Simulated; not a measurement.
Nb2CN: the effect of target pressure

The system is Nb2CN.

```
CELL_PARAMETERS angstrom
1.58842 0.91707 5.18997
-1.58842 0.91707 5.18997
0.00000 -1.83414 5.18997
ATOMIC_POSITIONS crystal
Nb 0.25660 0.25660 0.25660
Nb 0.74340 0.74340 0.74340
N 0.50000 0.50000 0.50000
C 0.00000 0.00000 0.00000
```

The cell comes from a database or a generator and needn't be the stable form of this composition.

Alike in all runs:

```yaml
Program: an electronic-structure code
Task: relaxation of cell and atoms
Functional: PBEsol
Potentials_or_basis: built-in PAW
Cutoff: "420 eV (not typed: the program's choice for these potentials)"
k_mesh: 10 × 10 × 10
Occupations: fermi-dirac, width 0.05 eV
Spin: no spin polarisation
```

Each run relaxes the cell or the atoms first.

Q: One run gave: relaxed volume 10.24 Å³/atom. Which target pressure did it use?
A. 20 GPa
B. 30 GPa
C. 2 GPa
D. 0 GPa
E. 5 GPa

A: A.

| target pressure | relaxed volume (Å³/atom) |
| --- | --- |
| 0 GPa | 10.84 |
| 2 GPa | 10.77 |
| 5 GPa | 10.67 |
| 10 GPa | 10.51 |
| 20 GPa | 10.24 |
| 30 GPa | 9.99 |

Caveats: the plane-wave basis is chosen anew once the cell has moved, so the energies of steps on either side of that aren't comparable; the PAW data sets come from PBE, with cores solved anew for the run's functional, which leaves a small shift of forces and pressure.

Time and hardware: 6 timed runs behind this (PBEsol cell relaxation; inputs of 4 atoms) took 9.9 to 11 s of wall time each (median 11 s), on 2 threads of AMD EPYC 9R45 (Zen 5). Launch command: `dft run input.yaml --threads 2 --pin off --max-ram 5632MiB --backend cpu --events-out ev --progress --plain --runs-dir out`. The hosts were shared, so the times are rough. The program was a development build.
